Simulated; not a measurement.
## Molecular dynamics of ReH7Br6N2, charge -1

The input (input.yaml):

```yaml
crystal:
  lattice:
    - [0.0, 5.1961, 5.1961]
    - [5.1961, 0.0, 5.1961]
    - [5.1961, 5.1961, 0.0]
  atoms:
    - { symbol: Re, position: [-0.01814736, 0.01647462, 0.00082852] }
    - { symbol: H, position: [0.62024682, -0.34317094, 0.06695409] }
    - { symbol: H, position: [0.42782843, 1.75921724, 0.41547872] }
    - { symbol: H, position: [1.20878058, 0.01785184, 0.19257188] }
    - { symbol: H, position: [-0.00356431, -0.02620306, 0.82834434] }
    - { symbol: H, position: [-0.11186856, 0.3214969, 1.46485361] }
    - { symbol: H, position: [0.4623459, 0.39160554, 0.01887033] }
    - { symbol: H, position: [0.52949762, 0.44867532, 0.78050054] }
    - { symbol: Br, position: [0.79592411, 0.24531574, 0.71933602] }
    - { symbol: Br, position: [0.76967597, 0.22122283, 0.24960803] }
    - { symbol: Br, position: [0.23222694, 0.79048617, 0.26381152] }
    - { symbol: Br, position: [0.23538648, 0.75570103, 0.76976513] }
    - { symbol: Br, position: [0.77257377, 0.73805915, 0.23051596] }
    - { symbol: Br, position: [0.23093915, 0.22989652, 0.77840049] }
    - { symbol: "N", position: [0.35799154, 0.25558428, 0.19974612] }
    - { symbol: "N", position: [0.71532414, 0.71775753, 0.71992432] }
total_charge: -1
basis:
  ecutwfc: 420.0
kpoints:
  mp_grid: { grid: [2, 2, 2] }
hamiltonian:
  xc: pbesol
scf:
  occupations: { method: fermi_dirac, width: 0.05 }
  lower_state_search: "off"
md:
  timestep: 0.5
  n_steps: 140
  ensemble: nvt_langevin
  temperature: 1120.0
  initial_velocities: maxwell_boltzmann
  seed: 459433
  friction: 0.02
```

Run as:

```bash
$ dft run input.yaml --threads 1 --pin off --max-ram 3072MiB --backend cpu --events-out ev --progress --plain --runs-dir out
```

It goes on from the last frame of an earlier run, with new velocities.

Output, in part (step lines):

```
md step     0: t =     0.00 fs  T =  1050.0 K  F+E_penalty+E_count = -28000.06707455 eV  E_kin = 2.171568 eV  (16 SCF iters)
md step     1: t =     0.50 fs  T =  1074.4 K  F+E_penalty+E_count = -28000.04201498 eV  E_kin = 2.222093 eV  (10 SCF iters)
md step     2: t =     1.00 fs  T =  1089.8 K  F+E_penalty+E_count = -28000.15728869 eV  E_kin = 2.253935 eV  (11 SCF iters)
md step     3: t =     1.50 fs  T =  1170.8 K  F+E_penalty+E_count = -28000.37708322 eV  E_kin = 2.421465 eV  (12 SCF iters)
md step     4: t =     2.00 fs  T =  1328.2 K  F+E_penalty+E_count = -28000.64819110 eV  E_kin = 2.746865 eV  (12 SCF iters)
md step     5: t =     2.50 fs  T =  1422.0 K  F+E_penalty+E_count = -28000.92630702 eV  E_kin = 2.940901 eV  (9 SCF iters)
md step     6: t =     3.00 fs  T =  1525.4 K  F+E_penalty+E_count = -28001.20610232 eV  E_kin = 3.154851 eV  (8 SCF iters)
md step     7: t =     3.50 fs  T =  1618.3 K  F+E_penalty+E_count = -28001.48794566 eV  E_kin = 3.346976 eV  (8 SCF iters)
[... lines left out ...]
md step   139: t =    69.50 fs  T =  2946.6 K  F+E_penalty+E_count = -28014.14458147 eV  E_kin = 6.094025 eV  (8 SCF iters)
md step   140: t =    70.00 fs  T =  3262.2 K  F+E_penalty+E_count = -28014.74767302 eV  E_kin = 6.746772 eV  (11 SCF iters)
```

The steps, from the saved trajectory:

| time (fs) | T (K) | potential energy less start (eV) |
| --- | --- | --- |
| 0.0 | 1050 | 0.000 |
| 2.0 | 1328 | -0.581 |
| 4.0 | 1745 | -1.696 |
| 6.0 | 1939 | -2.220 |
| 8.0 | 2303 | -3.442 |
| 10.0 | 3542 | -5.797 |
| 12.0 | 2238 | -3.276 |
| 14.0 | 4847 | -8.702 |
| 16.0 | 4771 | -8.573 |
| 18.0 | 3754 | -7.476 |
| 20.0 | 3533 | -7.254 |
| 22.0 | 2167 | -4.857 |
| 24.0 | 1423 | -3.332 |
| 26.0 | 1359 | -3.392 |
| 28.0 | 1738 | -4.406 |
| 30.0 | 2630 | -6.044 |
| 32.0 | 3884 | -9.764 |
| 34.0 | 3632 | -9.928 |
| 36.0 | 3695 | -10.443 |
| 38.0 | 3642 | -11.138 |
| 40.0 | 1882 | -7.471 |
| 42.0 | 1427 | -6.692 |
| 44.0 | 2409 | -8.516 |
| 46.0 | 2639 | -10.015 |
| 48.0 | 2636 | -10.584 |
| 50.0 | 3654 | -13.118 |
| 52.0 | 2932 | -11.703 |
| 54.0 | 3735 | -13.919 |
| 56.0 | 3693 | -13.837 |
| 58.0 | 4520 | -15.650 |
| 60.0 | 3050 | -13.366 |
| 62.0 | 3020 | -14.201 |
| 64.0 | 2316 | -12.981 |
| 66.0 | 2682 | -13.339 |
| 68.0 | 2383 | -12.514 |
| 70.0 | 3262 | -14.681 |

All steps were run. The mean temperature of the second half is 164 % above the set value. The start is strongly strained: it lies 1.0 eV per atom above the lowest frames. A run of 0.07 ps of so small a system gives no equilibrium averages. Limits of this set-up: coarse k mesh, odd electron count without spin, charged cell in a uniform background, uncorrected.

Mean squared displacements from the first frame to the last, about the centre of mass: Re 0.01 Å², H 6.88 Å², Br 0.06 Å², N 0.33 Å².

Last frame:

```xyz
16
Lattice="0.0000 5.1961 5.1961 5.1961 0.0000 5.1961 5.1961 5.1961 0.0000" Properties=species:S:1:pos:R:3
Re 0.074 -0.090 -0.142
H -1.636 4.832 1.138
H 13.569 6.571 12.015
H 2.902 7.475 7.334
H 1.488 4.239 0.905
H 12.888 7.487 2.708
H 2.942 1.694 3.534
H 7.404 8.487 6.499
Br 4.962 7.854 5.418
Br 2.456 5.534 5.231
Br 5.268 2.645 5.058
Br 7.941 5.298 5.152
Br 5.261 5.136 7.822
Br 5.193 5.657 2.381
N 2.593 2.517 3.137
N 7.795 7.767 6.881
```

The run took 14 min on 1 thread of Intel(R) Xeon(R) Platinum 8259CL CPU @ 2.50GHz (Skylake/Cascade Lake), on a shared host, peak memory 0.67 GiB.
